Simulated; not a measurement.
# Sr3Tl2Ir: what a guessed cell relaxes into

Where does this trial cell of Sr3Tl2Ir go when cell and atoms are let free?

Method: DFT PBE, scalar-relativistic, plane waves, PAW.

### 1 The starting structure

Symmetry: R-3m, No. 166, trigonal system. Conventional cell: a = 6.275 Å, b = 6.275 Å, c = 15.646 Å, α = 90.00°, β = 90.00°, γ = 120.00°. Sr (site symmetry 2/m) has 4 Sr at 3.14 Å and 2 Ir at 3.18 Å and 6 Tl at 3.68 to 3.76 Å in its first shell of neighbours. Tl (site symmetry 3m) is surrounded by 9 Sr at 3.68 to 3.76 Å and 3 Ir at 3.69 Å and 4 Tl at 3.85 to 3.87 Å. Ir (site symmetry -3m) is surrounded by 6 Sr at 3.18 Å and 6 Tl at 3.69 Å.

As a file:

```xyz
6
Lattice="3.1375 1.8114 5.2153 -3.1375 1.8114 5.2153 0.0000 -3.6229 5.2153" Properties=species:S:1:pos:R:3 pbc="T T T"
Sr   -1.5688   -0.9057    5.2153
Sr    0.0000    1.8114    5.2153
Sr    1.5688   -0.9057    5.2153
Tl    0.0000    0.0000    1.9251
Tl    0.0000    0.0000   13.7210
Ir    0.0000    0.0000    7.8230
```

Recipe of the guess: species swapped into a database cell of Y2NiRu3 (R-3m, No. 166), with Tl on the Y sites, Ir on the Ni sites and Sr on the Ru sites. Lengths come from tabulated atomic sizes and are only a guess.

### 2 A first look at the guess

input.yaml reads:

```yaml
crystal:
  lattice:
    - [3.13751795, 1.81144683, 5.21534401]
    - [-3.13751795, 1.81144683, 5.21534401]
    - [0.0, -3.62289367, 5.21534401]
  atoms:
    - { symbol: Sr, position: [0.0, 0.5, 0.5] }
    - { symbol: Sr, position: [0.5, 0.5, 0.0] }
    - { symbol: Sr, position: [0.5, 0.0, 0.5] }
    - { symbol: Tl, position: [0.12303883, 0.12303883, 0.12303883] }
    - { symbol: Tl, position: [0.87696117, 0.87696117, 0.87696117] }
    - { symbol: Ir, position: [0.5, 0.5, 0.5] }
basis:
  ecutwfc: 420
kpoints:
  mp_grid: { grid: [3, 3, 3] }
hamiltonian:
  xc: pbe
scf:
  occupations: { method: gaussian, width: 0.1 }
  lower_state_search: "off"
output:
  forces: true
  stress: true
  eigenvalues: true
```

Command:

```console
$ dft run input.yaml --threads 1 --pin off --max-ram 2560MiB --backend cpu --events-out ev --progress --plain --runs-dir out
```

Output (excerpt; [...] marks lines left out):

```text
[...]
SCF converged after 7 iterations
Free energy (F): -45454.151785 eV
[...]
E sigma→0 (E₀):  -45454.141785 eV
Entropy (-TS):   -0.020000 eV (-3.333 meV/atom)
Fermi energy:    10.090550 eV
[...]
--- Forces (eV/Å), atoms counted from 1 ---
  atom   1  Sr    -0.00000000    -0.00000000     0.00000000
  atom   2  Sr     0.00000000     0.00000000    -0.00000000
  atom   3  Sr    -0.00000000    -0.00000000    -0.00000000
  atom   4  Tl     0.00000000    -0.00000000     0.53443156
  atom   5  Tl    -0.00000000     0.00000000    -0.53443156
  atom   6  Ir    -0.00000000    -0.00000000    -0.00000000
[...]
--- Stress (GPa, compression-positive) ---
        6.807669       0.000000       0.000000
        0.000000       6.807669       0.000000
        0.000000       0.000000      -8.263750
  P = ⅓ Tr σ = 1.7839 GPa (17.839 kbar)
--- Band table (eV; the first three rows and the last of 6) ---
[...]
```

Wall time 1.8 s (1 thread of Intel Xeon 6985P-C at 2.30GHz (Granite Rapids), shared host); peak memory 0.49 GiB.

From the probe: pressure 1.8 GPa, largest force 0.53 eV/Å, gap on this mesh none (metal). A cheap, loose relaxation comes first.

(Part 1 of 3 ends here.)
